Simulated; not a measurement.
# FH₃O₃Ti: single points with varied inputs

Aim: run FH₃O₃Ti under a spread of inputs, and see what each costs and gives.

Computed with an electronic-structure code, Gaussian basis. Level: the settings change from run to run.

## (1) The geometry

The structure was relaxed beforehand with PBE0-D4 in a triple-zeta def2 set.

SMILES `[OH][Ti]([OH])([OH])[F]`, 8 atoms, charge 0, spin multiplicity 1.

Atoms are counted from 1 here; the program's logs count them from 0.

Bond lengths: O1–Ti2 1.788 Å, O1–H6 0.958 Å, Ti2–O3 1.793 Å, Ti2–O4 1.788 Å, Ti2–F5 1.768 Å, O3–H7 0.958 Å, O4–H8 0.957 Å. Angles: Ti2–O1–H6 133.5°, O1–Ti2–O3 108.7°, O1–Ti2–O4 110.7°, O1–Ti2–F5 109.4°, O3–Ti2–O4 109.5°, O3–Ti2–F5 110.4°, O4–Ti2–F5 108.3°, Ti2–O3–H7 130.4°, Ti2–O4–H8 133.9°.

## (2) PBE0/6-31G*

This run has high accuracy.

in.yaml

```yaml
crystal:
  periodic: [false, false, false]
  atoms:
    - {symbol: O, position_ang: [-1.050692, 1.092064, 0.726907]}
    - {symbol: Ti, position_ang: [0.157042, 0.169850, -0.215297]}
    - {symbol: O, position_ang: [1.652967, 0.019133, 0.761250]}
    - {symbol: O, position_ang: [-0.462689, -1.459931, -0.611926]}
    - {symbol: F, position_ang: [0.491831, 1.019329, -1.729645]}
    - {symbol: H, position_ang: [-1.681859, 1.776027, 0.500603]}
    - {symbol: H, position_ang: [2.239036, -0.728357, 0.887705]}
    - {symbol: H, position_ang: [-1.253436, -1.945115, -0.375297]}
basis:
  gaussian: {orbitals: "6-31G*"}
hamiltonian: {xc: {name: PBE0}}
accuracy: high
output: {forces: true}
```

On the command line:

```console
dft run in.yaml --threads 4 --pin off --events-out ev --progress --plain --max-ram 10444MiB
```

The program printed:

```text
Functional definition: PBE0
  name "PBE0"
  cite "Adamo & Barone, J. Chem. Phys. 110, 6158 (1999) doi:10.1063/1.478522"
  cite "Perdew, Burke & Ernzerhof, Phys. Rev. Lett. 77, 3865 (1996) doi:10.1103/PhysRevLett.77.3865"
  parent pbe
  parameter a = 0.25
  parameter kappa = 0.804
  parameter beta = 0.06672455060314922
  exchange = (1 - a)*pbe_x(kappa = kappa, mu = beta*pi^2/3) + a*exact_x
  correlation = pbe_c(beta = beta)
2216 factors; integrals over basis functions are off by at most 3.8e-9 eV
mean field evaluation 1: about -31994.2316 eV, gradient 9.9e1 eV
mean field evaluation 2: about -31644.9813 eV, gradient 4.8e2 eV
mean field evaluation 4: about -32010.5885 eV, gradient 2.2e1 eV
mean field evaluation 8: about -32011.5150 eV, gradient 3.1e-1 eV
mean field evaluation 16: about -32011.6414 eV, gradient 5.0e-4 eV
mean field -32011.64144765 eV, -1176.4061249311 hartree, gradient 7.3e-8 eV, S^2 0.000000; 0 other end points of the search recorded, 0 dependent functions left out
the calculation of the forces begins
reference -32011.64145269 eV, -1176.4061251166 hartree; 29, 29 occupied and 73, 73 virtual orbitals, 2216 factors
Total energy: -32011.64145269 eV, -1176.4061251166 hartree
Atom 0 at    -1.050692     1.092064     0.726907 Å, force     0.379406    -0.393079     0.005389 eV/Å
Atom 1 at     0.157042     0.169850    -0.215297 Å, force    -0.018961     0.087333    -0.185479 eV/Å
Atom 2 at     1.652967     0.019133     0.761250 Å, force    -0.382060     0.339474    -0.147684 eV/Å
Atom 3 at    -0.462689    -1.459931    -0.611926 Å, force     0.407198     0.368584    -0.079964 eV/Å
Atom 4 at     0.491831     1.019329    -1.729645 Å, force    -0.091844    -0.259591     0.446101 eV/Å
Atom 5 at    -1.681859     1.776027     0.500603 Å, force    -0.157847     0.207828    -0.139839 eV/Å
Atom 6 at     2.239036    -0.728357     0.887705 Å, force     0.123719    -0.266078    -0.016763 eV/Å
Atom 7 at    -1.253436    -1.945115    -0.375297 Å, force    -0.259611    -0.084469     0.118238 eV/Å
Dipole moment:    -0.359583    -0.273704     0.169448 e Å
```

Wall time 4.6 s (4 threads of Arm Neoverse V2, shared host); peak memory 0.44 GiB.

Largest force 0.555 eV/Å, dipole 2.32 D.

## (3) r2SCANh/aug-cc-pVDZ

Set apart from the defaults: charge -1, multiplicity 2, D3(BJ) with three-body dispersion.

in.yaml: that of step 2 with these lines changed.

```diff
@@ -12,5 +12,5 @@
 basis:
-  gaussian: {orbitals: "6-31G*"}
-hamiltonian: {xc: {name: PBE0}}
-accuracy: high
-output: {forces: true}
+  gaussian: {orbitals: aug-cc-pVDZ}
+total_charge: -1
+magnetization: {spin_polarized: true, initial_magnetization: 1}
+hamiltonian: {xc: {name: r2SCANh}, dispersion: d3bjatm}
```

The command is unchanged.

The program printed:

```text
Functional definition: r2SCANh
  name "r2SCANh"
  cite "Bursch, Neugebauer, Ehlert & Grimme, J. Chem. Phys. 156, 134105 (2022) doi:10.1063/5.0086040"
  cite "Furness, Kaplan, Ning, Perdew & Sun, J. Phys. Chem. Lett. 11, 8208 (2020) doi:10.1021/acs.jpclett.0c02405"
  cite "Furness, Kaplan, Ning, Perdew & Sun, J. Phys. Chem. Lett. 11, 9248 (2020) doi:10.1021/acs.jpclett.0c03077"
  parent r2scan
  parameter a = 0.1
  parameter k0 = 0.174
  parameter k1 = 0.065
  parameter a1 = 4.9479
  exchange = (1 - a)*r2scan_x(k0 = k0, k1 = k1, a1 = a1) + a*exact_x
  correlation = r2scan_c
1482 factors; their error is unknown
mean field evaluation 1: about -32016.7017 eV, gradient 4.7e1 eV
mean field evaluation 2: about -31934.7789 eV, gradient 1.3e2 eV
mean field evaluation 4: about -32020.9954 eV, gradient 3.0e1 eV
mean field evaluation 8: about -32024.9515 eV, gradient 6.3e0 eV
mean field evaluation 16: about -32025.1547 eV, gradient 1.9e-1 eV
mean field evaluation 32: about -32025.1968 eV, gradient 1.2e-4 eV
mean field evaluation 64: about -32025.1873 eV, gradient 9.2e-1 eV
mean field evaluation 96: about -32025.1774 eV, gradient 5.7e-1 eV
mean field -32025.19683343 eV, -1176.9042761704 hartree, gradient 1.5e-6 eV, S^2 0.752521; 10 other end points of the search recorded, 0 dependent functions left out
reference -32025.19693169 eV, -1176.9042797816 hartree; 30, 29 occupied and 148, 149 virtual orbitals, 1482 factors
Total energy: -32025.23508488 eV, -1176.9056818852 hartree
```

It took 63 s on 4 threads of Arm Neoverse V2, shared host; peak memory 0.97 GiB.

⟨S²⟩ 0.753.

## (4) BHLYP/cc-pVTZ

Options: D3(BJ) dispersion, high accuracy.

in.yaml: that of step 3 with these lines changed.

```diff
@@ -12,5 +12,4 @@
 basis:
-  gaussian: {orbitals: aug-cc-pVDZ}
-total_charge: -1
-magnetization: {spin_polarized: true, initial_magnetization: 1}
-hamiltonian: {xc: {name: r2SCANh}, dispersion: d3bjatm}
+  gaussian: {orbitals: cc-pVTZ}
+hamiltonian: {xc: {name: BHLYP}, dispersion: d3bj}
+accuracy: high
```

Launched as before.

The program printed:

```text
Functional definition: BHLYP
  name "BHLYP"
  cite "Becke, J. Chem. Phys. 98, 1372 (1993) doi:10.1063/1.464304"
  cite "Becke, Phys. Rev. A 38, 3098 (1988) doi:10.1103/PhysRevA.38.3098"
  cite "Lee, Yang & Parr, Phys. Rev. B 37, 785 (1988) doi:10.1103/PhysRevB.37.785"
  parameter a = 0.5
  exchange = (1 - a)*b88_x + a*exact_x
  correlation = lyp_c
4113 factors; integrals over basis functions are off by at most 2.0e-8 eV
mean field evaluation 1: about -32012.3347 eV, gradient 9.8e1 eV
mean field evaluation 2: about -31917.3122 eV, gradient 2.9e2 eV
mean field evaluation 4: about -32027.2461 eV, gradient 9.7e0 eV
mean field evaluation 8: about -32027.4683 eV, gradient 7.5e-1 eV
mean field evaluation 16: about -32027.4693 eV, gradient 7.0e-4 eV
mean field -32027.46928855 eV, -1176.9877873559 hartree, gradient 9.1e-8 eV, S^2 0.000000; 0 other end points of the search recorded, 0 dependent functions left out
reference -32027.46932155 eV, -1176.9877885685 hartree; 29, 29 occupied and 201, 201 virtual orbitals, 4113 factors
Total energy: -32027.67169099 eV, -1176.9952255083 hartree
```

It took 15 s on 4 threads of Arm Neoverse V2, shared host; peak memory 1.6 GiB.

## (5) B2PLYP/6-31G*

This run has atoms shaken by 0.15 Å.

in.yaml

```yaml
crystal:
  periodic: [false, false, false]
  atoms:
    - {symbol: O, position_ang: [-0.922062, 1.077970, 0.709645]}
    - {symbol: Ti, position_ang: [0.105700, 0.267249, 0.024962]}
    - {symbol: O, position_ang: [1.533077, 0.096995, 0.855947]}
    - {symbol: O, position_ang: [-0.319865, -1.274820, -0.644203]}
    - {symbol: F, position_ang: [0.482657, 0.991946, -1.663421]}
    - {symbol: H, position_ang: [-1.569162, 1.685370, 0.630215]}
    - {symbol: H, position_ang: [2.098801, -0.654091, 0.939485]}
    - {symbol: H, position_ang: [-1.350311, -1.685878, -0.248177]}
basis:
  gaussian: {orbitals: "6-31G*"}
hamiltonian: {xc: {name: B2PLYP}}
output: {forces: true}
```

Same command.

The program printed:

```text
Functional definition: B2PLYP
  name "B2PLYP"
  cite "Grimme, J. Chem. Phys. 124, 034108 (2006) doi:10.1063/1.2148954"
  cite "Becke, Phys. Rev. A 38, 3098 (1988) doi:10.1103/PhysRevA.38.3098"
  cite "Lee, Yang & Parr, Phys. Rev. B 37, 785 (1988) doi:10.1103/PhysRevB.37.785"
  parameter a = 0.53
  parameter c = 0.27
  exchange = (1 - a)*b88_x + a*exact_x
  correlation = (1 - c)*lyp_c + c*(mp2_os + mp2_ss)
968 factors; integrals over basis functions are off by at most 8.5e-4 eV
mean field evaluation 1: about -31986.3524 eV, gradient 8.9e1 eV
mean field evaluation 2: about -31986.3679 eV, gradient 8.9e1 eV
mean field evaluation 4: about -31998.7488 eV, gradient 2.2e1 eV
mean field evaluation 8: about -31999.6768 eV, gradient 3.2e-1 eV
mean field evaluation 16: about -31999.6800 eV, gradient 6.1e-4 eV
mean field -31999.68000297 eV, -1175.9665499470 hartree, gradient 2.3e-6 eV, S^2 0.000000; 0 other end points of the search recorded, 0 dependent functions left out
9 core orbitals not correlated: weight in the atoms' cores, before any rotation towards them, 1.000 or more for the frozen orbitals, at most 0.000 for the correlated occupied ones
reference -31999.68020248 eV, -1175.9665572787 hartree; 20, 20 occupied and 73, 73 virtual orbitals, 968 factors
second order -36.27769419 eV of doubles, -0.00000000 eV of singles
the calculation of the forces begins
Total energy: -32009.47517991 eV, -1176.3265160600 hartree
Atom 0 at    -0.922062     1.077970     0.709645 Å, force   -10.519428     7.467909     9.562352 eV/Å
Atom 1 at     0.105700     0.267249     0.024962 Å, force    11.317983    -7.415140   -14.565607 eV/Å
Atom 2 at     1.533077     0.096995     0.855947 Å, force     4.155300     0.421909     3.573446 eV/Å
Atom 3 at    -0.319865    -1.274820    -0.644203 Å, force    -6.115973    -4.858733     1.542632 eV/Å
Atom 4 at     0.482657     0.991946    -1.663421 Å, force    -0.316233     0.032161     1.666634 eV/Å
Atom 5 at    -1.569162     1.685370     0.630215 Å, force    -3.910760     3.649492     0.028635 eV/Å
Atom 6 at     2.098801    -0.654091     0.939485 Å, force     0.913406    -0.879800     0.085137 eV/Å
Atom 7 at    -1.350311    -1.685878    -0.248177 Å, force     4.475705     1.582202    -1.893228 eV/Å
Dipole moment:    -0.663288    -0.106872     0.734299 e Å
```

Run time: 4.5 s. Hardware: 4 threads of Arm Neoverse V2, shared host.

Largest force 19.881 eV/Å, dipole 4.78 D.

## (6) revPBE/6-31G

Set apart from the defaults: atoms shaken by 0.03 Å.

in.yaml

```yaml
crystal:
  periodic: [false, false, false]
  atoms:
    - {symbol: O, position_ang: [-1.038868, 1.044566, 0.769973]}
    - {symbol: Ti, position_ang: [0.116664, 0.226818, -0.249957]}
    - {symbol: O, position_ang: [1.661819, 0.057319, 0.744316]}
    - {symbol: O, position_ang: [-0.448610, -1.451913, -0.607419]}
    - {symbol: F, position_ang: [0.545804, 1.027844, -1.742651]}
    - {symbol: H, position_ang: [-1.674835, 1.712009, 0.493308]}
    - {symbol: H, position_ang: [2.260013, -0.729151, 0.885163]}
    - {symbol: H, position_ang: [-1.241333, -1.922342, -0.360613]}
basis:
  gaussian: {orbitals: 6-31G}
hamiltonian: {xc: {name: revPBE}}
```

Launched as before.

The program printed:

```text
Functional definition: revPBE
  name "revPBE"
  cite "Zhang & Yang, Phys. Rev. Lett. 80, 890 (1998) doi:10.1103/PhysRevLett.80.890"
  cite "Perdew, Burke & Ernzerhof, Phys. Rev. Lett. 77, 3865 (1996) doi:10.1103/PhysRevLett.77.3865"
  parameter kappa = 1.245
  parameter beta = 0.06672455060314922
  exchange = pbe_x(kappa = kappa, mu = beta*pi^2/3)
  correlation = pbe_c(beta = beta)
959 factors; their error is unknown
mean field evaluation 1: about -31998.6941 eV, gradient 1.1e2 eV
mean field evaluation 2: about -31424.7194 eV, gradient 5.0e2 eV
mean field evaluation 4: about -32007.9088 eV, gradient 8.0e1 eV
mean field evaluation 8: about -32019.4517 eV, gradient 1.6e0 eV
mean field evaluation 16: about -32019.4017 eV, gradient 2.3e-3 eV
mean field -32019.40167883 eV, -1176.6913081669 hartree, gradient 6.4e-5 eV, S^2 0.000000; 0 other end points of the search recorded, 0 dependent functions left out
reference -32019.40178191 eV, -1176.6913119552 hartree; 29, 29 occupied and 42, 42 virtual orbitals, 959 factors
Total energy: -32019.40178191 eV, -1176.6913119552 hartree
```

It took 0.7 s on 4 threads of Arm Neoverse V2, shared host.

(Continued in part 2 of 2.)
